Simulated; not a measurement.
# Molecular dynamics of LiCdFeF$_{6}$

Input:

```yaml
accuracy: low
crystal:
  lattice:
    - [5.220036, 0.0, 0.0]
    - [-2.610018, 4.520684, 0.0]
    - [0.0, 0.0, 9.704108]
  atoms:
    - { symbol: Li, position: [0.36362238, 0.74549671, 0.79228366] }
    - { symbol: Li, position: [0.64029138, 0.34668871, 0.28893352] }
    - { symbol: Cd, position: [-0.08490711, -0.00944343, 0.50771627] }
    - { symbol: Cd, position: [-0.04738309, 0.0189239, 0.02243856] }
    - { symbol: Fe, position: [0.61660137, 0.35773435, 0.75111976], spin: 2.5 }
    - { symbol: Fe, position: [0.29520233, 0.68787949, 0.25447442], spin: 2.5 }
    - { symbol: F, position: [0.59634821, 0.067821, 0.62611332] }
    - { symbol: F, position: [0.29412795, 1.01074227, 0.38580458] }
    - { symbol: F, position: [0.91516887, 0.70094372, 0.64838085] }
    - { symbol: F, position: [0.650503, 0.63993578, 0.88332133] }
    - { symbol: F, position: [-0.02457709, 0.42245162, 0.38952722] }
    - { symbol: F, position: [0.25689818, 0.29532634, 0.19805853] }
    - { symbol: F, position: [0.30412276, 0.37502738, 0.64135614] }
    - { symbol: F, position: [0.89054818, 0.27803108, 0.86830921] }
    - { symbol: F, position: [0.61866037, 0.69809996, 0.37022211] }
    - { symbol: F, position: [-0.05225329, 0.60280469, 0.14824022] }
    - { symbol: F, position: [0.31457255, 0.04171121, 0.87470226] }
    - { symbol: F, position: [0.54086569, 0.9879755, 0.13831864] }
magnetization:
  spin_polarized: true
basis:
  ecutwfc: 500.0
kpoints:
  mp_grid: { grid: [2, 2, 1] }
hamiltonian:
  xc: r2scan
scf:
  occupations: { method: fermi_dirac, width: 0.05 }
  lower_state_search: "off"
md:
  timestep: 1
  n_steps: 260
  ensemble: nvt_langevin
  temperature: 1120.0
  initial_velocities: maxwell_boltzmann
  seed: 652284
  friction: 0.01
```

Run as:

```bash
$ dft run input.yaml --threads 4 --pin off --max-ram 10240MiB --backend cpu --events-out ev --progress --plain --runs-dir out
```

It goes on from the last frame of an earlier run, with new velocities.

Output, in part (step lines):

```
md step     0: t =     0.00 fs  T =  1057.8 K  F+E_penalty+E_count = -35647.36224196 eV  E_kin = 2.461110 eV  (31 SCF iters)
md step     1: t =     1.00 fs  T =  1017.7 K  F+E_penalty+E_count = -35647.32023072 eV  E_kin = 2.367925 eV  (10 SCF iters)
md step     2: t =     2.00 fs  T =  1008.9 K  F+E_penalty+E_count = -35647.26536700 eV  E_kin = 2.347437 eV  (10 SCF iters)
md step     3: t =     3.00 fs  T =  1028.5 K  F+E_penalty+E_count = -35647.19626842 eV  E_kin = 2.392898 eV  (10 SCF iters)
md step     4: t =     4.00 fs  T =   931.4 K  F+E_penalty+E_count = -35647.12158547 eV  E_kin = 2.167133 eV  (10 SCF iters)
md step     5: t =     5.00 fs  T =   929.6 K  F+E_penalty+E_count = -35647.04460472 eV  E_kin = 2.162849 eV  (10 SCF iters)
md step     6: t =     6.00 fs  T =   858.1 K  F+E_penalty+E_count = -35646.96398308 eV  E_kin = 1.996556 eV  (10 SCF iters)
md step     7: t =     7.00 fs  T =   841.4 K  F+E_penalty+E_count = -35646.87335405 eV  E_kin = 1.957651 eV  (10 SCF iters)
[... lines left out ...]
md step   260: t =   260.00 fs  T =  1124.0 K  F+E_penalty+E_count = -35646.20174277 eV  E_kin = 2.615073 eV  (10 SCF iters)
```

The steps, from the saved trajectory:

```
time (fs)  T (K)  potential energy less start (eV)
        0   1058                             0.000
        8    762                             0.590
       16    550                             1.100
       24    857                             0.461
       32   1011                            -0.100
       40   1178                            -0.053
       48   1122                             0.289
       56    872                             0.644
       64    810                             0.953
       72    907                             0.933
       80    923                             0.872
       88   1003                             0.403
       96   1330                            -0.046
      104   1090                             0.278
      112   1191                             0.589
      120   1223                             0.666
      128   1357                             0.464
      136   1398                             0.432
      144   1313                             0.716
      152   1219                             1.018
      160   1247                             1.247
      168   1093                             1.332
      176   1119                             1.396
      184   1270                             1.267
      192   1372                             1.088
      200   1454                             0.881
      208   1549                             0.791
      216   1586                             0.449
      224   1474                             0.456
      232   1385                             0.643
      240   1122                             0.813
      248    961                             1.122
      256    972                             1.412
```

All steps were run. The mean temperature of the second half is 14 % above the set value. A run of 0.26 ps of so small a system gives no equilibrium averages. No Hubbard correction was used and the magnetic state wasn't searched. Limits of this set-up: coarse k mesh, low accuracy level.

Mean squared displacements from the first frame to the last, about the centre of mass: Li 0.36 Å², Cd 0.05 Å², Fe 0.09 Å², F 0.28 Å².

Last frame:

```xyz
18
Lattice="5.2200 0.0000 0.0000 -2.6100 4.5207 0.0000 0.0000 0.0000 9.7041" Properties=species:S:1:pos:R:3
Li -0.136 2.840 7.224
Li 1.998 1.251 2.426
Cd -0.326 -0.759 4.999
Cd -0.214 -0.460 -0.075
Fe 2.253 1.113 7.639
Fe -0.352 2.360 2.523
F 3.288 -0.438 6.594
F -0.804 3.446 4.007
F 3.237 2.186 6.611
F 1.244 2.527 8.421
F -1.482 0.697 3.463
F 0.681 0.967 1.379
F 0.760 0.761 6.395
F 4.034 1.278 8.679
F 1.547 2.384 3.610
F -1.897 2.678 1.497
F 1.671 -0.426 8.377
F 0.327 3.631 1.247
```

The run took 37 min on 4 threads of Intel(R) Xeon(R) Platinum 8488C (Sapphire Rapids), with other jobs on the host, peak memory 1.1 GiB.
